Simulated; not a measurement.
# Mg2Sb3 (P-3m1): test of the smearing width, by script

How much does the smearing width move the energy of Mg2Sb3 (P-3m1)? The task is a test of the smearing width, for Mg2Sb3 (P-3m1).

Computed with the Python package of the program. Level of theory: DFT LDA, plane waves, PAW.

## (1) Starting point

It takes space group P-3m1 (No. 164, trigonal). Conventional cell: a = 4.695 Å, b = 4.695 Å, c = 7.490 Å, α = 90.00°, β = 90.00°, γ = 120.00°. Mg (site symmetry 3m) has 7 Sb at 2.98 to 3.32 Å as nearest neighbours. Sb (site symmetry 3m) has 3 Sb at 2.97 Å and 4 Mg at 3.11 to 3.32 Å as nearest neighbours. Around Sb (site symmetry -3m) lie 6 Mg at 2.98 Å.

No structure file is read: the coordinates are typed or built in the script.

## (2) The script

mg2sb3.py

```python
'''How the energy of Mg2Sb3 depends on the smearing.'''

import warnings

import dft as az
import matplotlib.pyplot as plt
from pymatgen.core import Lattice, Structure
from pymatgen.io.ase import AseAtomsAdaptor

EXTRA_BANDS = 2
KGRID = (5, 5, 3)
FUNCTIONAL = 'LDA'

warnings.simplefilter('ignore', az.DeckWarning)

pmg_structure = Structure(
    Lattice([[4.69536, 0.0, 0.0], [-2.34768, 4.0663, 0.0], [0.0, 0.0, 7.49033]]),
    ['Mg', 'Mg', 'Sb', 'Sb', 'Sb'],
    [
        [1 / 3, 2 / 3, 0.16483],
        [2 / 3, 1 / 3, 0.83517],
        [1 / 3, 2 / 3, 0.58027],
        [2 / 3, 1 / 3, 0.41973],
        [0.0, 0.0, 0.0],
    ],
)
structure = az.Crystal.from_ase(AseAtomsAdaptor.get_atoms(pmg_structure))

setup = (
    structure.calculation()
    .scf(extra_bands=EXTRA_BANDS)
    .eigensolver('davidson', mixed_precision=False)
    .kpoints(*KGRID)
    .functional(FUNCTIONAL)
)

rows = []
for value in [0.5, 0.3, 0.2, 0.1]:
    summary = setup.occupations('gaussian', width=value).run(threads=1, backend='cpu').report
    rows.append((value, summary['free_energy_ev'] / len(summary['lattice']['sites']), summary['n_iterations'], summary['n_kpoints']))

print('  width (eV)   F/atom (eV)    iterations      k-points')
for row in rows:
    print(f'{str(row[0]):>12s}  {row[1]:12.5f}  {row[2]:12d}  {row[3]:12d}')

# differences from the last row
for row in rows[:-1]:
    shift = 1000 * (row[1] - rows[-1][1])
    print(f'{row[0]}: {shift:+.2f} meV/atom' + ('  (within 1 meV)' if abs(shift) < 1 else ''))
plt.figure(figsize=(4.5, 3))
plt.plot([str(row[0]) for row in rows], [1000 * (row[1] - rows[-1][1]) for row in rows], 'o-')
plt.xlabel('width (eV)')
plt.ylabel('F - F(last) (meV/atom)')
plt.tight_layout()
plt.savefig('smear.png', dpi=100)
```

## (3) The input behind the calls

The package turns the script's settings into the engine's input (first run):

```yaml
crystal:
  lattice:
    - [4.69536, 0.0, 0.0]
    - [-2.34768, 4.0663, 0.0]
    - [0.0, 0.0, 7.49033]
  atoms:
    - { symbol: Mg, position: [0.3333333333333333, 0.6666666666666666, 0.16483] }
    - { symbol: Mg, position: [0.6666666666666665, 0.3333333333333333, 0.83517] }
    - { symbol: Sb, position: [0.3333333333333333, 0.6666666666666666, 0.58027] }
    - { symbol: Sb, position: [0.6666666666666665, 0.3333333333333333, 0.41973] }
    - { symbol: Sb, position: [0.0, 0.0, 0.0] }
kpoints:
  mp_grid:
    grid: [5, 5, 3]
hamiltonian:
  xc: lda
scf:
  n_extra_bands: 2
  occupations:
    method: gaussian
    width: 0.5
  eigensolver:
    kind: davidson
    mixed_precision: false
```

## (4) Launch

Started as:

```
$ python mg2sb3.py
```

Standard output:

```text
  width (eV)   F/atom (eV)    iterations      k-points
         0.5   -4562.26529             6            12
         0.3   -4562.25237             6            12
         0.2   -4562.24858             6            12
         0.1   -4562.24626             6            12
0.5: -19.03 meV/atom
0.3: -6.11 meV/atom
0.2: -2.33 meV/atom
```

Run time: 16 s. Hardware: 1 thread of Arm Neoverse V1, shared host; peak memory 0.5 GiB.

## (5) Inputs of later runs

The engine's inputs for the other runs:

Run 2, against run 1:

```diff
@@ -21 +21 @@
-    width: 0.5
+    width: 0.3
```

Run 3, against run 1:

```diff
@@ -21 +21 @@
-    width: 0.5
+    width: 0.2
```

Run 4, against run 1:

```diff
@@ -21 +21 @@
-    width: 0.5
+    width: 0.1
```

## (6) The engine's runs

The 4 runs, in the order started:

```
run  width (eV)  energy from run 4 (meV/atom)  the same at zero width (meV/atom)  SCF cycles  CPU time (s)
  1         0.5                        -19.03                               1.06           6           3.8
  2         0.3                         -6.11                               0.02           6           3.7
  3         0.2                         -2.33                              -0.13           6           3.1
  4         0.1                          0.00                               0.00           6             3
```

Energies are free energies F = E - TS of the smeared occupations. 

## (7) What came out

| quantity | value |
| --- | --- |
| runs compared | 4 |
| last run but one, from the last | -2.33 meV/atom |
| within 5 meV/atom of the last run from | 0.2 |

What this shows: Going from 0.1 to 0.5 eV changes F by -19.0 meV an atom. With this scheme F falls roughly as the square of the width; the report's estimate for zero width (energy_sigma0_ev) moves by only +1.1 meV. What to keep in mind:
- The mesh is modest for a metal, so energies can be off by several to tens of meV an atom and pressures by half a GPa or more; differences at equal mesh fare better.
- The free energy holds a sizeable smearing term, which stands for no physical temperature.
- The narrowest width needs the finest mesh, so the last row is no converged reference.
- The structure comes from a database of computed cells and needn't be a stable or known phase.
